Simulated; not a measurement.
**SnGe5: a trial structure relaxed**

The task: take a trial cell of SnGe5 to zero force and stress.

Computed with an electronic-structure code (DFT PBE, scalar-relativistic, plane waves, PAW, unless a step's input says otherwise).

### Step 1. The structure to begin with

Symmetry: P4/mmm, No. 123, tetragonal system. The conventional cell has a = 3.084 Å, b = 3.084 Å, c = 13.086 Å, α = 90.00°, β = 90.00°, γ = 90.00°. Around Sn (site symmetry 4/mmm) lie 4 Sn at 3.08 Å and 8 Ge at 3.08 Å. Ge (site symmetry 4mm) has 8 Ge at 3.08 Å and 4 Sn at 3.08 Å as nearest neighbours. Around Ge (site symmetry 4mm) lie 12 Ge at 3.08 Å. Ge (site symmetry 4/mmm) is surrounded by 12 Ge at 3.08 Å.

Structure file:

```
Sn Ge
1.0
     3.08440    0.00000    0.00000
     0.00000    3.08440    0.00000
     0.00000    0.00000   13.08598
Sn Ge
1 5
Cartesian
  0.0000 0.0000 0.0000
  1.5422 1.5422 2.1810
  0.0000 0.0000 4.3620
  1.5422 1.5422 6.5430
  0.0000 0.0000 8.7240
  1.5422 1.5422 10.9050
```


### Step 2. Probe: one point on a coarse mesh

The input, input.yaml:

```yaml
crystal:
  lattice:
    - [3.08439539, 0.0, 0.0]
    - [0.0, 3.08439539, 0.0]
    - [0.0, 0.0, 13.08598138]
  atoms:
    - { symbol: Sn, position: [0.0, 0.0, 0.0] }
    - { symbol: Ge, position: [0.5, 0.5, 0.16666667] }
    - { symbol: Ge, position: [0.0, 0.0, 0.33333333] }
    - { symbol: Ge, position: [0.5, 0.5, 0.5] }
    - { symbol: Ge, position: [0.0, 0.0, 0.66666667] }
    - { symbol: Ge, position: [0.5, 0.5, 0.83333333] }
basis:
  ecutwfc: 420
kpoints:
  mp_grid: { grid: [6, 6, 2] }
hamiltonian:
  xc: pbe
scf:
  occupations: { method: gaussian, width: 0.1 }
  lower_state_search: "off"
output:
  forces: true
  stress: true
  eigenvalues: true
```

The run is started by

```console
dft run input.yaml --threads 1 --pin off --max-ram 2560MiB --backend cpu --events-out ev --progress --plain --runs-dir out
```

Output, shortened:

```text
Warning: RAYON_NUM_THREADS=1 ignored (pool sized by the plan → 1); use --threads N
[...]
Pseudopotentials: kind: paw
Pseudopotential: Sn, paw, valence charge 14, recommended cutoff 420 eV (normal), Sn.paw
Pseudopotential: Ge, paw, valence charge 14, recommended cutoff 420 eV (normal), Ge.paw
Functional definition: PBE
[...]
Crystal: 6 atoms, lattice volume = 124.493 Å³
Basis set: ecut = 420 eV, 2459 PW (Γ), exchange–correlation on 48×48×180 points (8 copies of the dense FFT grid, shifted against one another)
Bands: 51, of which v1, the nominal top of the filled ones, is band 42 counted from 1 (41 counted from 0)
Symmetry: 16 space group operations
Space group: P4/mmm (ITA 123), of the structure as read, at distance tolerance 5.0e-5 Å
[...]
SCF converged after 8 iterations
Free energy (F): -27496.783798 eV
[...]
E sigma→0 (E₀):  -27496.769388 eV
Entropy (-TS):   -0.028819 eV (-4.803 meV/atom)
Fermi energy:    10.812520 eV
[...]
--- Forces (eV/Å), atoms counted from 1 ---
  atom   1  Sn     0.00000000    -0.00000000     0.00000000
  atom   2  Ge     0.00000000     0.00000000     0.71041718
  atom   3  Ge     0.00000000     0.00000000    -0.01090869
  atom   4  Ge     0.00000000     0.00000000     0.00000000
  atom   5  Ge     0.00000000     0.00000000     0.01090869
  atom   6  Ge     0.00000000     0.00000000    -0.71041718
[...]
--- Stress (GPa, compression-positive) ---
        2.603710       0.000000       0.000000
        0.000000       2.603710       0.000000
        0.000000       0.000000      -0.940926
  P = ⅓ Tr σ = 1.4222 GPa (14.222 kbar)
--- Band table (eV; the first three rows and the last of 20) ---
[...]
```

It took 4.1 s on 1 thread of Intel Xeon 6975P-C (Granite Rapids), shared host; peak memory 0.47 GiB.

Read-out: pressure 1.4 GPa, largest force 0.71 eV/Å, gap on this mesh none (metal). A cheap, loose relaxation comes first.

(Continued in part 2 of 3.)
